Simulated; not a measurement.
# Te3Pt2: Zn on a Pt site, part 2 of 4

Aim: put Zn on a Pt site into a supercell of Te3Pt2, relax it, and see where its spin, its levels and any extra charge sit.

DFT PBE, scalar-relativistic, plane waves, PAW. Earlier steps stand in the parts before.

## Step 3: Relaxing the defect cell

Atoms within 3.2 Å of the site are nudged at random by about 0.03 Å and given small starting moments, so that symmetry and spin can break.

Edit input.yaml of step 2 so:

```diff
@@ -6,5 +6,5 @@
   atoms:
-    - { symbol: Te, position: [0.12184, 0.12184, 0.732728] }
-    - { symbol: Te, position: [0.12184, 0.62184, 0.732728] }
-    - { symbol: Te, position: [0.62184, 0.12184, 0.732728] }
+    - { symbol: Te, position: [0.1216955212, 0.1147085678, 0.7331770502], spin: 0.5 }
+    - { symbol: Te, position: [0.1187204113, 0.6171607844, 0.7358868335], spin: 0.5 }
+    - { symbol: Te, position: [0.621337243, 0.1213048558, 0.7342654804], spin: 0.5 }
     - { symbol: Te, position: [0.62184, 0.62184, 0.732728] }
@@ -14,5 +14,5 @@
     - { symbol: Te, position: [0.981278, 0.981278, 0.890117] }
-    - { symbol: Te, position: [0.428833, 0.428833, 0.577602] }
-    - { symbol: Te, position: [0.428833, 0.928833, 0.577602] }
-    - { symbol: Te, position: [0.928833, 0.428833, 0.577602] }
+    - { symbol: Te, position: [0.421808393, 0.4314208756, 0.5789456806], spin: 0.5 }
+    - { symbol: Te, position: [0.4277654758, 0.9286553951, 0.5780199949], spin: 0.5 }
+    - { symbol: Te, position: [0.9263264637, 0.4289892074, 0.5776805756], spin: 0.5 }
     - { symbol: Te, position: [0.928833, 0.928833, 0.577602] }
@@ -30,3 +30,3 @@
     - { symbol: Te, position: [0.571167, 0.571167, 0.422398] }
-    - { symbol: Pt, position: [0.275172, 0.275172, 0.654279] }
+    - { symbol: Zn, position: [0.2737483006, 0.2816540061, 0.6541294471], spin: 0.5 }
     - { symbol: Pt, position: [0.275172, 0.775172, 0.654279] }
@@ -46,2 +46,4 @@
     - { symbol: Pt, position: [0.826148, 0.826148, 0.958268] }
+magnetization:
+  spin_polarized: true
 basis:
@@ -59,5 +61,10 @@
   stress: false
-  eigenvalues: true
+  eigenvalues: false
   bader: false
-  write_density: true
+  write_density: false
   volumetric_format: npy
+  populations: true
+relax:
+  adjacent_minimum: "off"
+  max_steps: 30
+  f_tol: 0.05
```

Started as:

```
$ dft run input.yaml --threads 8 --pin off --max-ram 16384MiB --backend cpu --events-out ev --progress --plain --runs-dir out
```

Output:

```text
settings of this run that can trade accuracy for cost: output.eigenvalues: false. Do not mix this run's numbers with those of runs without the same settings; the input reference describes each key
Warning: RAYON_NUM_THREADS=8 ignored (pool sized by the plan → 8); use --threads N
Engine: dft, x86_64-unknown-linux-gnu
Pseudopotentials: kind: paw
Pseudopotential: Te, paw, valence charge 16, recommended cutoff 420 eV (normal), Te.paw
Pseudopotential: Zn, paw, valence charge 12, recommended cutoff 420 eV (normal), Zn.paw
Pseudopotential: Pt, paw, valence charge 18, recommended cutoff 420 eV (normal), Pt.paw
Functional definition: PBE
  parameter kappa = 0.804
  parameter beta = 0.06672455060314922
  exchange = pbe_x(kappa = kappa, mu = beta*pi^2/3)
  correlation = pbe_c(beta = beta)
Crystal: 40 atoms, lattice volume = 993.035 Å³
Basis set: ecut = 420 eV, 19463 PW (Γ), exchange–correlation on 108×108×240 points (8 copies of the dense FFT grid, shifted against one another)
Bands: 402, of which v1, the nominal top of the filled ones, is band 333 counted from 1 (332 counted from 0)
Symmetry: 1 space group operations
Space group: P1 (ITA 1), of the structure as read, at distance tolerance 1.0e-4 Å
Magnetic group: BNS 1.1 (UNI 1), of the structure as read, at distance tolerance 1.0e-4 Å
k-points: 4
Non-local potential: Te, projectors of the file, l = 0: 2, l = 1: 2, l = 2: 2, l = 3: 2
Non-local potential: Zn, projectors of the file, l = 0: 2, l = 1: 2, l = 2: 3, l = 3: 1
Non-local potential: Pt, projectors of the file, l = 0: 3, l = 1: 2, l = 2: 2, l = 3: 1
PAW form: soft (Blöchl's): semilocal exchange-correlation on the pseudo side does not see the compensation charge
PAW one-centre angular grid: Te, 590 points (default); XC on 64 Gauss nodes
PAW one-centre angular grid: Zn, 590 points (default); XC on 64 Gauss nodes
PAW one-centre angular grid: Pt, 590 points (default); XC on 64 Gauss nodes
Initial density: superposition of atomic densities (chi_scale 0.1, normalization cell, long waves kept (reshape's long-wave potential 0.51 eV rms))
Starting moments: Σ|m| = 3.5 μB on 7 of 40 sites
Initial wavefunctions: pseudopotential atomic-orbital guess
Functional: x = pbe(κ = 0.804, μ = 0.2195149727645171), c = pbe(β = 0.06672455060314922)
SCF iter   1: F=—  HF=-358703.848036 eV  |F-HF|=—  |Δ(HF+E_count)|=         —  Δρ=3.13e-2 (↑2.86e-2 ↓3.13e-2)  dr2=7.83e1  dr2_m=5.69e-1  M=0.309 μB ∫|m|=0.755 μB  β_m=0.30  ethr=3.10e-3  ⟨swp⟩=6.0  Hψ=11856  notcnv=0  defer=65
Mixer restart at iter 1: flushing history
preconditioner: auto → Kerker (q_TF=auto, 2.553 Å⁻¹)  [metal: Δε(μ)=0.032 eV  Ē_g=8.817 eV  σ=0.050 eV  W_gap=0.33  n_scr=284 (ndim 8)  ℏωp=20.6 eV  f_vac=0.012  D(μ)=16.36/eV (n_scr^D=82)]
spin=Collinear: Kerker preconditioning applied to the charge; magnetization (m = ρ↑ − ρ↓) channel mixes plain (no charge-response kernel on spin).
SCF iter   2: F=—  HF=-358699.486041 eV  |F-HF|=—  |Δ(HF+E_count)|=    4.36e0  Δρ=1.89e-2 (↑1.70e-2 ↓1.89e-2)  dr2=4.21e1  dr2_m=2.86e-1  M=0.288 μB ∫|m|=0.653 μB  β_m=0.47  ethr=3.10e-3  ⟨swp⟩=2.0  Hψ=4339  notcnv=0  defer=490
SCF iter   3: F=—  HF=-358697.427154 eV  |F-HF|=—  |Δ(HF+E_count)|=    2.06e0  Δρ=6.56e-3 (↑5.55e-3 ↓6.56e-3)  dr2=1.65e1  dr2_m=2.54e-2  M=0.202 μB ∫|m|=0.366 μB  β_m=0.67  ethr=3.10e-3  ⟨swp⟩=2.0  Hψ=3582  notcnv=0  defer=491
SCF iter   4: F=—  HF=-358696.597160 eV  |F-HF|=—  |Δ(HF+E_count)|=   8.30e-1  Δρ=4.77e-3 (↑3.89e-3 ↓4.77e-3)  dr2=2.46e0  dr2_m=3.77e-3  M=-0.035 μB ∫|m|=0.104 μB  β_m=0.58  ethr=2.48e-3  ⟨swp⟩=2.0  Hψ=4776  notcnv=0  defer=496
SCF iter   5: F=—  HF=-358696.456417 eV  |F-HF|=—  |Δ(HF+E_count)|=   1.41e-1  Δρ=2.45e-3 (↑2.45e-3 ↓1.83e-3)  dr2=1.19e0  dr2_m=2.58e-3  M=-0.079 μB ∫|m|=0.125 μB  β_m=0.56  ethr=3.70e-4  ⟨swp⟩=2.0  Hψ=4320  notcnv=0  defer=498
SCF iter   6: F=—  HF=-358696.463556 eV  |F-HF|=—  |Δ(HF+E_count)|=   7.14e-3  Δρ=1.24e-3 (↑1.21e-3 ↓1.24e-3)  dr2=3.63e-1  dr2_m=9.85e-5  M=-0.052 μB ∫|m|=0.095 μB  β_m=0.68  ethr=1.79e-4  ⟨swp⟩=2.2  Hψ=4798  notcnv=0  defer=492
SCF iter   7: F=—  HF=-358696.457490 eV  |F-HF|=—  |Δ(HF+E_count)|=         —  Δρ=6.51e-4 (↑5.73e-4 ↓6.51e-4)  dr2=9.47e-2  dr2_m=1.15e-4  M=-0.017 μB ∫|m|=0.043 μB  β_m=0.68  ethr=5.45e-5  ⟨swp⟩=2.0  Hψ=3500  notcnv=0  defer=492
SCF iter   8: F=—  HF=-358696.449376 eV  |F-HF|=—  |Δ(HF+E_count)|=   8.11e-3  Δρ=3.37e-4 (↑3.11e-4 ↓3.37e-4)  dr2=3.34e-2  dr2_m=2.04e-5  M=-0.015 μB ∫|m|=0.036 μB  β_m=0.84  ethr=1.42e-5  ⟨swp⟩=1.0  Hψ=3460  notcnv=0  defer=492
SCF iter   9: F=—  HF=-358696.451743 eV  |F-HF|=—  |Δ(HF+E_count)|=   2.37e-3  Δρ=2.67e-4 (↑2.67e-4 ↓2.45e-4)  dr2=2.52e-2  dr2_m=2.73e-6  M=-0.013 μB ∫|m|=0.024 μB  β_m=0.84  ethr=5.01e-6  ⟨swp⟩=1.2  Hψ=3222  notcnv=0  defer=492
SCF iter  10: F=—  HF=-358696.452185 eV  |F-HF|=—  |Δ(HF+E_count)|=   4.43e-4  Δρ=1.48e-4 (↑1.48e-4 ↓1.29e-4)  dr2=4.22e-3  dr2_m=2.07e-6  M=-0.012 μB ∫|m|=0.020 μB  β_m=0.92  ethr=3.79e-6  ⟨swp⟩=1.0  Hψ=3216  notcnv=0  defer=492
SCF iter  11: F=—  HF=-358696.452171 eV  |F-HF|=—  |Δ(HF+E_count)|=   1.40e-5  Δρ=7.39e-5 (↑6.76e-5 ↓7.39e-5)  dr2=9.60e-4  dr2_m=4.72e-7  M=-0.008 μB ∫|m|=0.011 μB  β_m=0.96  ethr=6.34e-7  ⟨swp⟩=2.0  Hψ=4110  notcnv=0  defer=492
SCF iter  12: F=—  HF=-358696.452321 eV  |F-HF|=—  |Δ(HF+E_count)|=   1.50e-4  Δρ=5.06e-5 (↑4.68e-5 ↓5.06e-5)  dr2=4.52e-4  dr2_m=1.64e-7  M=-0.005 μB ∫|m|=0.007 μB  β_m=0.83  ethr=1.44e-7  ⟨swp⟩=2.0  Hψ=5709  notcnv=0  defer=492
SCF iter  13: F=—  HF=-358696.452316 eV  |F-HF|=—  |Δ(HF+E_count)|=   5.05e-6  Δρ=1.82e-5 (↑1.69e-5 ↓1.82e-5)  dr2=7.20e-5  dr2_m=1.50e-7  M=-0.004 μB ∫|m|=0.005 μB  β_m=0.88  ethr=6.78e-8  ⟨swp⟩=1.6  Hψ=3233  notcnv=0  defer=492
SCF iter  14: F=-358696.452311 eV  HF=-358696.452318 eV  |F-HF|=6.92e-6  |Δ(HF+E_count)|=   1.50e-6  Δρ=1.15e-5 (↑1.15e-5 ↓1.10e-5)  dr2=9.63e-6  dr2_m=1.20e-8  M=-0.002 μB ∫|m|=0.003 μB  ethr=9.38e-9  ⟨swp⟩=2.0  Hψ=7614  notcnv=0
WARN: the starting moments were not kept: the SCF closed with an absolute magnetisation of 2.7e-3 μB, where they sum to 3.5 μB in size (7 sites). That is at most 0.1 of that sum. Measured as dr2_m measures the in/out step, that magnetisation stands 1.6e-7 eV from none, at or under the dr2_threshold of 6.3e-5 eV: it is no larger than a step whose dr2_m would equal this threshold. The system may hold no moment; this SCF shows only that its start led to no more than that. To try another start: raise the starting moments (crystal.atoms[].spin, magnetization.per_species, magnetization.initial_magnetization, or on a non-collinear deck that types none of these the spinor_matrix: blocks that start its atoms; where the total moment is fixed, keep their sum and leave initial_magnetization as it is; typed ones take the place of any that the run laid by itself, positive ones on a crystal's lanthanoids without a Hubbard term where scf.initial_density.shell_occupations: [] is typed) or, if the notice of its spin-set hold's release reads "site moments contracting" or "site moments show no strong build", lengthen the hold (scf.mixing.spin_hold: { on: { confirm: 4 } }). Each may lead to a state that holds a moment. A second SCF, from the converged charge density, with the starting moments and any scf.initial_density.shell_occupations laid on it anew, would have followed, and was not run: the deck does not ask for one (magnetization.retry_lost_moments is false, the default). To let it run, set magnetization.retry_lost_moments: true and run the deck again, where that key's refused combinations let it; where memory then withholds it, that run's warning says so.
SCF 1 converged in 14 iterations: F = -358696.452311 eV  dr2 = 9.63e-6
relax step   1: F+E_penalty+E_count = -358696.45231068 eV  Δ(F+E_penalty+E_count) = +0.000e0 eV  max|allowed force component| = 7.114e-1 eV/Å  Δτ_max = 0.0000 Å  (14 SCF iters, dr2 threshold 6.25e-5 eV, accepted)
[... 17 lines left out ...]
relax step   2: F+E_penalty+E_count = -358696.59844872 eV  Δ(F+E_penalty+E_count) = -1.461e-1 eV  max|allowed force component| = 4.705e-1 eV/Å  Δτ_max = 0.1926 Å  (9 SCF iters, dr2 threshold 3.16e-5 eV, accepted)
[... 33 lines left out ...]
relax step   4: F+E_penalty+E_count = -358696.79820801 eV  Δ(F+E_penalty+E_count) = +9.163e-3 eV  max|allowed force component| = 1.344e-1 eV/Å  Δτ_max = 0.1440 Å  (14 SCF iters, rejected (line search))
[... 33 lines left out ...]
relax step   6: F+E_penalty+E_count = -358696.83476515 eV  Δ(F+E_penalty+E_count) = -1.239e-3 eV  max|allowed force component| = 1.711e-1 eV/Å  Δτ_max = 0.0355 Å  (11 SCF iters, accepted)
[... 30 lines left out ...]
relax step   8: F+E_penalty+E_count = -358696.84584177 eV  Δ(F+E_penalty+E_count) = -1.108e-2 eV  max|allowed force component| = 7.816e-2 eV/Å  Δτ_max = 0.0496 Å  (12 SCF iters, accepted)
[... 32 lines left out ...]
relax step  10: F+E_penalty+E_count = -358696.85582798 eV  Δ(F+E_penalty+E_count) = -4.736e-3 eV  max|allowed force component| = 8.160e-2 eV/Å  Δτ_max = 0.0189 Å  (11 SCF iters, accepted)
[... 22 lines left out ...]
relax step  12: F+E_penalty+E_count = -358696.86068687 eV  Δ(F+E_penalty+E_count) = -1.867e-6 eV  max|allowed force component| = 3.366e-2 eV/Å  Δτ_max = 0.0000 Å  (5 SCF iters, accepted)
SCF converged after 5 iterations
Magnetization: -0.0000 μB (333.0000 up, 333.0000 down)
Absolute magnetization: 0.0000 μB (∫|ρ↑−ρ↓|, with the PAW one-centre terms)
Spin contamination: 0.0000 ħ² per cell (⟨S²⟩ above its minimum at these occupations)
Per-site moments (μB) at R_I (Å): [(-3.897602243492764e-8, 1.1188408134565972), (-2.510215129808089e-7, 1.1148683770197185), (-1.78228751799022e-7, 1.11483407727035), (4.404620278999293e-9, 1.1135041271546262), (3.3473517331297245e-8, 1.0837261358885284), (1.6807670133372906e-8, 1.0823519556395278), (1.7291358424137194e-8, 1.0827243008090626), (1.4872397162916303e-7, 1.0810902887535088), (-2.2746544608879884e-7, 1.1115046548693595), (1.6927340327389076e-8, 1.1162272511914813), (2.4678802765333514e-9, 1.1160201677282109), (-1.4940512080063845e-8, 1.1126784379770467), (-5.523785872750507e-8, 1.1149787334394465), (-3.1842819230934005e-8, 1.1135633625698689), (-2.6198754277011213e-8, 1.1135266212786126), (-1.2159002390624984e-7, 1.1173258280532703), (5.830137370214356e-8, 1.0791924629933844), (3.318090345488188e-8, 1.083285023860973), (6.194076573757253e-8, 1.083197661318612), (3.778782089177093e-8, 1.085100862247244), (-1.9033991904510595e-8, 1.1116183447655572), (-1.7788395875466715e-8, 1.1102443285649144), (-1.2662406688288097e-8, 1.1103859957739766), (2.8878643322834793e-9, 1.1240283829820827), (2.9611810518619375e-9, 1.1357160556587622), (-3.1566945735731474e-8, 1.1115658007625), (-3.391823993286983e-8, 1.1115046548693595), (-6.018476999298659e-8, 1.1126784379770467), (-1.1744654427064062e-8, 1.1138525858960833), (1.2165348608511262e-8, 1.1117882212629864), (2.3370558151981778e-8, 1.1116183447655572), (-1.3937315650980955e-9, 1.1102443285649144), (2.848873592193639e-8, 1.083197661318612), (4.1206114524137e-8, 1.07924632509979), (4.9371018911770595e-8, 1.0791924629933844), (-4.765203630461674e-8, 1.0833351129107396), (3.579769517631637e-9, 1.0837261358885284), (1.8046671381120913e-8, 1.0823519556395278), (2.8289108675800007e-9, 1.0827243008090626), (6.18271366323282e-8, 1.0810902887535088)]
Free energy (F): -358696.860687 eV
Harris-Foulkes:  -358696.860687 eV  (|F-HF|=2.67e-8)
Internal energy: -358696.845930 eV  (E = F + TS)
E sigma→0 (E₀):  -358696.853308 eV
Entropy (-TS):   -0.014757 eV (-0.369 meV/atom)
Fermi energy:    12.851762 eV
--- Per-component energies (eV) ---
  E_band       = -9537.892687
  E_kinetic    = 14040.136147
  E_local      = -68414.620234  (includes V_loc(G=0)·N_el)
  E_nonlocal   = -3844.885296
  E_hartree    = 34820.301318
  E_xc         = -7053.533857
  E_vxc        = -7103.140588  (∫ρ·V_xc dr)
  E_paw        = -255540.176125  (= ΣΔE_a)
  E_vpaw       = -13855.977534  (= ΣTr[D̂ρ^β])
  E_aug_tail   = -0.001462  (compensation charges beyond the density's cutoff)
  E_ewald      = -72704.066420
  E_smearing   = -0.014757  (= −TS)
  E_closure    = 0.000000  (closes the sum)
  Σ components = -358696.860687   (vs F -358696.860687, Δ=0.00e0)
--- Forces (eV/Å), atoms counted from 1 ---
  atom   1  Te     0.02020271     0.00213274    -0.02149373
  atom   2  Te     0.01101811     0.01608637     0.00751309
  atom   3  Te     0.01074152    -0.00972641     0.00532028
  atom   4  Te     0.00104043    -0.00097572     0.00381991
  atom   5  Te    -0.01179945    -0.00312937    -0.01860953
  atom   6  Te    -0.00158328     0.00085876    -0.00557997
  atom   7  Te    -0.00755079    -0.00420030    -0.00513595
  atom   8  Te    -0.01570445    -0.01055085     0.02526343
  atom   9  Te     0.00242915    -0.00039413     0.01096115
  atom  10  Te    -0.01509067    -0.00850512    -0.01810197
  atom  11  Te    -0.01183752     0.00316415    -0.01844552
  atom  12  Te    -0.00561269    -0.00164155    -0.01377347
  atom  13  Te    -0.00837418     0.00047062    -0.01051298
  atom  14  Te    -0.00373232     0.00158599    -0.00280846
  atom  15  Te    -0.00367026    -0.00055823    -0.00596521
  atom  16  Te     0.00492272     0.00195629    -0.00271358
  atom  17  Te     0.00622261    -0.00044501     0.03105078
  atom  18  Te    -0.01181818    -0.00435785    -0.00286458
  atom  19  Te    -0.00818106     0.00065283    -0.00167794
  atom  20  Te    -0.02403972     0.00019767     0.01099664
  atom  21  Te     0.00048561    -0.00282121     0.00722761
  atom  22  Te    -0.00046709     0.00543658     0.00968411
  atom  23  Te    -0.00398013    -0.00624907     0.01062524
  atom  24  Te     0.00319877     0.00101470     0.00909464
  atom  25  Zn     0.02696915     0.01211888     0.00409178
  atom  26  Pt    -0.02416048    -0.01328825     0.00733434
  atom  27  Pt    -0.01559521     0.00223319     0.00420773
  atom  28  Pt     0.00718886    -0.00241216    -0.00601801
  atom  29  Pt     0.00219588    -0.00161300    -0.00884749
  atom  30  Pt     0.00054452     0.00356384     0.01202802
  atom  31  Pt     0.00218949    -0.00227708     0.00907418
  atom  32  Pt     0.01422409     0.00131866     0.00908933
  atom  33  Pt    -0.02136605    -0.00689015    -0.01224552
  atom  34  Pt    -0.01326358     0.00239430    -0.01629972
  atom  35  Pt     0.01009463    -0.00083103    -0.02956711
  atom  36  Pt     0.03365502     0.00578918     0.01116888
  atom  37  Pt     0.00670079    -0.00153004    -0.01886363
  atom  38  Pt     0.02465291    -0.00430210     0.00676624
  atom  39  Pt     0.00812637     0.02542611     0.00153416
  atom  40  Pt     0.01098573     0.00029910     0.02272552
  max |Σ_I F_I| component: 5.27e-5 eV/Å
--- Relaxed structure (12 steps of the walk, 10 accepted, 0 SCFs on fresh bases) ---
  F+E_penalty+E_count = -358696.86068687 eV   max|allowed force component| = 3.366e-2 eV/Å
  atoms:
    - { symbol: Te, position: [0.12319296751675282, 0.12390766904870255, 0.7368781302527556] }
    - { symbol: Te, position: [0.12358232068412242, 0.641251975893532, 0.7363548245243258] }
    - { symbol: Te, position: [0.6410196851073217, 0.1237457641227591, 0.7364960534180265] }
    - { symbol: Te, position: [0.6292359058585204, 0.6300666540853501, 0.7326314534609195] }
    - { symbol: Te, position: [0.47367728193359826, 0.47376217353031036, 0.887357641264117] }
    - { symbol: Te, position: [0.4712509831710871, 0.9729908466485648, 0.887205582092328] }
    - { symbol: Te, position: [0.9726565811803207, 0.47178063453387686, 0.8871600406545315] }
    - { symbol: Te, position: [0.9689394303782427, 0.9694389035100063, 0.8831235726483624] }
    - { symbol: Te, position: [0.4372470911398394, 0.4381012331405578, 0.5755546843315286] }
    - { symbol: Te, position: [0.438207120630075, 0.9278068354639615, 0.5730066779353705] }
    - { symbol: Te, position: [0.9272091507018615, 0.43860810805178907, 0.5730948738075371] }
    - { symbol: Te, position: [0.9355340712581796, 0.9363949109675317, 0.5763376326255186] }
    - { symbol: Te, position: [0.38260091036865224, 0.3828061061497405, 0.2671970155861795] }
    - { symbol: Te, position: [0.38366556431505916, 0.8815200232808473, 0.2682447499587412] }
    - { symbol: Te, position: [0.8813431599109692, 0.38386951851122386, 0.2682502733002323] }
    - { symbol: Te, position: [0.8811451642416098, 0.8812979672875071, 0.26588191596567473] }
    - { symbol: Te, position: [0.01040259974186263, 0.010783758001789085, 0.1111651050588681] }
    - { symbol: Te, position: [0.009857157884442545, 0.5118119689721621, 0.11304290867691293] }
    - { symbol: Te, position: [0.5114216932922199, 0.009806091928068313, 0.11305018742547249] }
    - { symbol: Te, position: [0.5097524408417007, 0.509902074564707, 0.11369639334829496] }
    - { symbol: Te, position: [0.07327331125910257, 0.07352895020912344, 0.42410266457468443] }
    - { symbol: Te, position: [0.07394088106183545, 0.5736712472453325, 0.42460423409671155] }
    - { symbol: Te, position: [0.5734714121208491, 0.07423318527384293, 0.4245760640595237] }
    - { symbol: Te, position: [0.5724322651418228, 0.5725027766570319, 0.426727037405196] }
    - { symbol: Zn, position: [0.27819716919256043, 0.2777871669175891, 0.6552054827274977] }
    - { symbol: Pt, position: [0.2819071286855624, 0.7823211465829163, 0.6542947201156564] }
    - { symbol: Pt, position: [0.7813205502465768, 0.2826909617335993, 0.6543810435038457] }
    - { symbol: Pt, position: [0.7817826464954868, 0.7822190777762813, 0.6535302974008784] }
    - { symbol: Pt, position: [0.22778719156575866, 0.22803009403393953, 0.3460502903613727] }
    - { symbol: Pt, position: [0.22599625307416282, 0.7284973943188825, 0.34587311412641664] }
    - { symbol: Pt, position: [0.7283308346238602, 0.22616603905112903, 0.34585850197979207] }
    - { symbol: Pt, position: [0.7284110988963717, 0.7286076761368803, 0.34720712417857796] }
    - { symbol: Pt, position: [0.1682108676635413, 0.16854956557486014, 0.042318756951137945] }
    - { symbol: Pt, position: [0.16753613485681612, 0.6677819715115636, 0.04152806773457242] }
    - { symbol: Pt, position: [0.6672914104774549, 0.16757588559813832, 0.04163271996474555] }
    - { symbol: Pt, position: [0.6670278857083349, 0.6669178783352567, 0.04191996998619096] }
    - { symbol: Pt, position: [0.31908802145780857, 0.3194462689998842, 0.9574790731072211] }
    - { symbol: Pt, position: [0.3178889924478974, 0.8195074411014155, 0.958206407037331] }
    - { symbol: Pt, position: [0.8196628572954554, 0.3179685253093304, 0.9582686907451068] }
    - { symbol: Pt, position: [0.8187126161723033, 0.8190462221400154, 0.9573420859078439] }
--- Löwdin populations: 40 sites ---
  site symbol       q [e]    m [muB]
     0     Te     16.1773    -0.0000
     1     Te     16.1432    -0.0000
     2     Te     16.1438    -0.0000
     3     Te     15.9687     0.0000
     4     Te     15.9185     0.0000
     5     Te     15.9070     0.0000
     6     Te     15.9073     0.0000
     7     Te     15.8225     0.0000
     8     Te     16.1309    -0.0000
     9     Te     16.1850     0.0000
    10     Te     16.1842     0.0000
    11     Te     15.9747    -0.0000
    12     Te     15.9910    -0.0000
    13     Te     15.9900    -0.0000
    14     Te     15.9900    -0.0000
    15     Te     15.9866    -0.0000
    16     Te     15.9043     0.0000
    17     Te     15.9006     0.0000
    18     Te     15.9001     0.0000
    19     Te     15.9297     0.0000
    20     Te     15.9684    -0.0000
    21     Te     15.9842    -0.0000
    22     Te     15.9841    -0.0000
    23     Te     15.9283     0.0000
    24     Zn     10.9058     0.0000
    25     Pt     17.7500    -0.0000
    26     Pt     17.7500    -0.0000
    27     Pt     17.7494    -0.0000
    28     Pt     17.7711    -0.0000
    29     Pt     17.7777     0.0000
    30     Pt     17.7775     0.0000
    31     Pt     17.7754     0.0000
    32     Pt     17.8909     0.0000
    33     Pt     17.8960     0.0000
    34     Pt     17.8960     0.0000
    35     Pt     17.8913    -0.0000
    36     Pt     17.8957    -0.0000
    37     Pt     17.9114     0.0000
    38     Pt     17.9115    -0.0000
    39     Pt     17.8931     0.0000
  spilling = 0.005461 (of n_electrons = 666.000000)
settings of this run that can trade accuracy for cost: output.eigenvalues: false. Do not mix this run's numbers with those of runs without the same settings; the input reference describes each key
```

Wall time 4 min (8 threads of Intel Xeon 6975P-C (Granite Rapids), shared host); peak memory 10 GiB.

```csv
step,energy from step 1 (eV),largest force component (eV/Å)
1,0.000,0.711
2,-0.146,0.470
3,-0.355,0.153
4,-0.346,0.134
5,-0.381,0.100
6,-0.382,0.171
7,-0.377,0.155
8,-0.394,0.078
9,-0.399,0.104
10,-0.404,0.082
11,-0.408,0.034
12,-0.408,0.034
```

(Part 2 of 4 ends here.)
